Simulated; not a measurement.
# ZrS: energy over volume and magnetic moment, part 2 of 2

How does the energy of ZrS (Fm-3m, No. 225; 2 atoms in the cell) change over two coordinates at once? A grid of runs gives the map.

DFT PBE, scalar-relativistic, plane waves, PAW. The steps go on from the part before.

### Step 10. Point (20.02 Å³, 0.125 μB)

The COD entry's cell or inner coordinates are ideal or old and differ from later refinements, so a difference from it is no clean test against experiment.

The input, input.yaml:

```yaml
crystal:
  lattice:
    - [0.0, 2.7151412684, 2.7151412684]
    - [2.7151412684, 0.0, 2.7151412684]
    - [2.7151412684, 2.7151412684, 0.0]
  atoms:
    - { symbol: Zr, position: [0.0, 0.0, 0.0], spin: 0.125 }
    - { symbol: S, position: [0.5, 0.5, 0.5] }
basis:
  ecutwfc: 420
kpoints:
  mp_grid: { grid: [16, 16, 16] }
hamiltonian:
  xc: pbe
  pseudopotentials: { kind: paw, paw: { folder: soft_1 } }
scf:
  occupations: { method: gaussian, width: 0.15 }
  lower_state_search: "off"
output:
  forces: true
  stress: true
  eigenvalues: true
  populations: true
magnetization:
  spin_polarized: true
  initial_magnetization: 0.125
  spin_locking: { lock_magnetization: hard }
```

Launch:

```console
$ dft run input.yaml --threads 2 --pin off --max-ram 4096MiB --backend cpu --events-out ev --progress --plain --runs-dir out
```

Standard output, shortened:

```text
[...]
SCF converged after 8 iterations
Stability checked in part: among states of this total moment the steps that led to this state did not find it unstable. No probe was made; neither looks for a lower state of another moment (fixed_total_moment; see scf.lower_state_search)
Magnetization: 0.1250 μB (9.0625 up, 8.9375 down)
Absolute magnetization: 0.1250 μB (∫|ρ↑−ρ↓|, with the PAW one-centre terms)
Spin contamination: 0.0000 ħ² per cell (⟨S²⟩ above its minimum at these occupations)
Per-site moments (μB) at R_I (Å): [(0.0666260784125835, 1.1199957732149999), (0.008735538166462902, 1.1199957732149999)]
Free energy (F): -5088.538416 eV
[...]
E sigma→0 (E₀):  -5088.529646 eV
Entropy (-TS):   -0.017541 eV (-8.770 meV/atom)
Fermi energy:    13.010470 (↑ 13.057426, ↓ 12.963513) eV
[...]
--- Forces (eV/Å), atoms counted from 1 ---
  atom   1  Zr    -0.00000000    -0.00000000     0.00000000
  atom   2  S      0.00000000    -0.00000000    -0.00000000
[...]
--- Stress (GPa, compression-positive) ---
      -11.687771       0.000000       0.000000
        0.000000     -11.687771      -0.000000
        0.000000       0.000000     -11.687771
  P = ⅓ Tr σ = -11.6878 GPa (-116.878 kbar)
--- Band table (eV; the first three rows and the last of 290) ---
  k-point 0 ↑: bands = ["-37.2505", "-15.2096", "-15.2096", "-15.2096", "-2.3992", "9.4964", "9.4964", "9.4964", "11.8234", "11.8234", "11.8234", "12.4123", "12.4123", "14.0619"]
[...]
--- Löwdin populations: 2 sites ---
  site symbol       q [e]    m [muB]
     0     Zr     11.6232     0.1161
     1      S      6.2460     0.0030
  spilling = 0.007269 (of n_electrons = 18.000000)
```

It took 11 s on 2 threads of Arm Neoverse N1, shared host; peak memory 0.39 GiB.

### Step 11. Grid point (17.87 Å³, 0.125 μB)

input.yaml: that of step 10 with these lines changed.

```diff
@@ -2,5 +2,5 @@
   lattice:
-    - [0.0, 2.7151412684, 2.7151412684]
-    - [2.7151412684, 0.0, 2.7151412684]
-    - [2.7151412684, 2.7151412684, 0.0]
+    - [0.0, 2.6144917856, 2.6144917856]
+    - [2.6144917856, 0.0, 2.6144917856]
+    - [2.6144917856, 2.6144917856, 0.0]
   atoms:
```

Launch:

```console
$ dft run input.yaml --threads 2 --pin off --max-ram 4096MiB --backend cpu --events-out ev --progress --plain --runs-dir out
```

Standard output, shortened:

```text
Warning: output.stress: scf.convergence.dr2_threshold = 1e-7 eV (the SCF's general default) is looser than the 2e-10 eV advised for a printed stress (1e-10 eV for each atom of the cell: 2). What an SCF threshold leaves in a stress goes as its square root, and in the free energy as the [...]
Warning: RAYON_NUM_THREADS=2 ignored (pool sized by the plan → 2); use --threads N
[...]
Pseudopotentials: kind: paw
Pseudopotential: Zr, paw, valence charge 12, recommended cutoff 420 eV (normal), <dir>
Pseudopotential: S, paw, valence charge 6, recommended cutoff 420 eV (normal), <dir>
Functional definition: PBE
[...]
Crystal: 2 atoms, lattice volume = 35.743 Å³
Basis set: ecut = 420 eV, 725 PW (Γ), exchange–correlation on 50×50×50 points (8 copies of the dense FFT grid, shifted against one another)
Bands: 14, of which v1, the nominal top of the filled ones, is band 9 counted from 1 (8 counted from 0)
Symmetry: 48 space group operations
Space group: Fm-3m (ITA 225), of the structure as read, at distance tolerance 3.3e-5 Å
[...]
Absolute magnetization: 0.1250 μB (∫|ρ↑−ρ↓|, with the PAW one-centre terms)
Spin contamination: 0.0000 ħ² per cell (⟨S²⟩ above its minimum at these occupations)
Per-site moments (μB) at R_I (Å): [(0.06052956980182875, 1.07847786156), (0.011771177939980648, 1.07847786156)]
Free energy (F): -5088.712145 eV
[...]
E sigma→0 (E₀):  -5088.704824 eV
Entropy (-TS):   -0.014643 eV (-7.321 meV/atom)
Fermi energy:    14.795008 (↑ 14.860589, ↓ 14.729428) eV
[...]
--- Forces (eV/Å), atoms counted from 1 ---
  atom   1  Zr    -0.00000000     0.00000000    -0.00000000
  atom   2  S      0.00000000    -0.00000000    -0.00000000
[...]
--- Stress (GPa, compression-positive) ---
        0.002147       0.000000      -0.000000
        0.000000       0.002147      -0.000000
       -0.000000       0.000000       0.002147
  P = ⅓ Tr σ = 0.0021 GPa (0.021 kbar)
--- Band table (eV; the first three rows and the last of 290) ---
  k-point 0 ↑: bands = ["-35.2168", "-13.1869", "-13.1869", "-13.1869", "-1.1442", "11.2241", "11.2241", "11.2241", "13.3787", "13.3787", "13.3787", "14.0703", "14.0703", "16.7120"]
[...]
--- Löwdin populations: 2 sites ---
  site symbol       q [e]    m [muB]
     0     Zr     11.7291     0.1121
     1      S      6.1284     0.0056
  spilling = 0.007917 (of n_electrons = 18.000000)
```

It took 9.3 s on 2 threads of Arm Neoverse N1, shared host; peak memory 0.38 GiB.

### Step 12. The map

63 points were computed. Energies in meV/atom, from the lowest computed point:

| total spin moment of the cell, held fixed (μB) ↓, volume per atom (Å³) → | 14.65 | 15.73 | 16.80 | 17.87 | 18.94 | 20.02 | 21.09 |
| --- | --- | --- | --- | --- | --- | --- | --- |
| 1.000 | 530 | 298 | 173 | 125 | 133 | 181 | 258 |
| 0.875 | 485 | 258 | 138 | 95 | 107 | 158 | 238 |
| 0.750 | 447 | 226 | 110 | 70 | 85 | 139 | 222 |
| 0.625 | 417 | 199 | 86 | 49 | 67 | 124 | 209 |
| 0.500 | 392 | 176 | 66 | 32 | 52 | 111 | 198 |
| 0.375 | 372 | 159 | 51 | 18 | 40 | 101 | 189 |
| 0.250 | 357 | 145 | 39 | 8 | 31 | 93 | 183 |
| 0.125 | 347 | 137 | 32 | 2 | 26 | 89 | 179 |
| 0.000 | 343 | 134 | 30 | 0 | 24 | 87 | 178 |

Geometry at the lowest point:

```xyz
2
Lattice="0.000 2.615 2.615 2.615 0.000 2.615 2.615 2.615 0.000" Properties=species:S:1:pos:R:3 pbc="T T T"
Zr    0.000    0.000    0.000
S     2.615    2.615    2.615
```

The absolute magnetic moment (μB per cell) at each point:

```
total spin moment of the cell, held fixed (μB) ↓, volume per atom (Å³) →  14.65  15.73  16.80  17.87  18.94  20.02  21.09
                                                                   1.000   1.00   1.00   1.00   1.00   1.00   1.00   1.00
                                                                   0.875   0.88   0.88   0.88   0.88   0.88   0.88   0.88
                                                                   0.750   0.75   0.75   0.75   0.75   0.75   0.75   0.75
                                                                   0.625   0.62   0.62   0.62   0.62   0.62   0.62   0.62
                                                                   0.500   0.50   0.50   0.50   0.50   0.50   0.50   0.50
                                                                   0.375   0.38   0.38   0.38   0.38   0.38   0.38   0.38
                                                                   0.250   0.25   0.25   0.25   0.25   0.25   0.25   0.25
                                                                   0.125   0.12   0.12   0.12   0.12   0.12   0.12   0.12
                                                                   0.000   0.00   0.00   0.00   0.00   0.00   0.00   0.00
```

### Step 13. Outcome

What follows sums up all 2 parts.

| quantity | value |
| --- | --- |
| lowest point | (17.87 Å³, 0.000 μB) |
| highest computed point | (14.65 Å³, 1.000 μB), 530 meV/atom above the lowest |
| absolute magnetic moment (μB per cell) | 0.00 at (14.65 Å³, 0.000 μB) to 1.00 at (14.65 Å³, 1.000 μB); 0.00 at the lowest point |
| time for all points | 10 min on 2 threads, shared host |

What this shows: The lowest computed point is at (17.87 Å³, 0.000 μB). The highest computed point, (14.65 Å³, 1.000 μB), lies 530 meV/atom above the lowest. At every volume the energy is lowest without a moment, so no ferromagnetic state is favoured in this range.
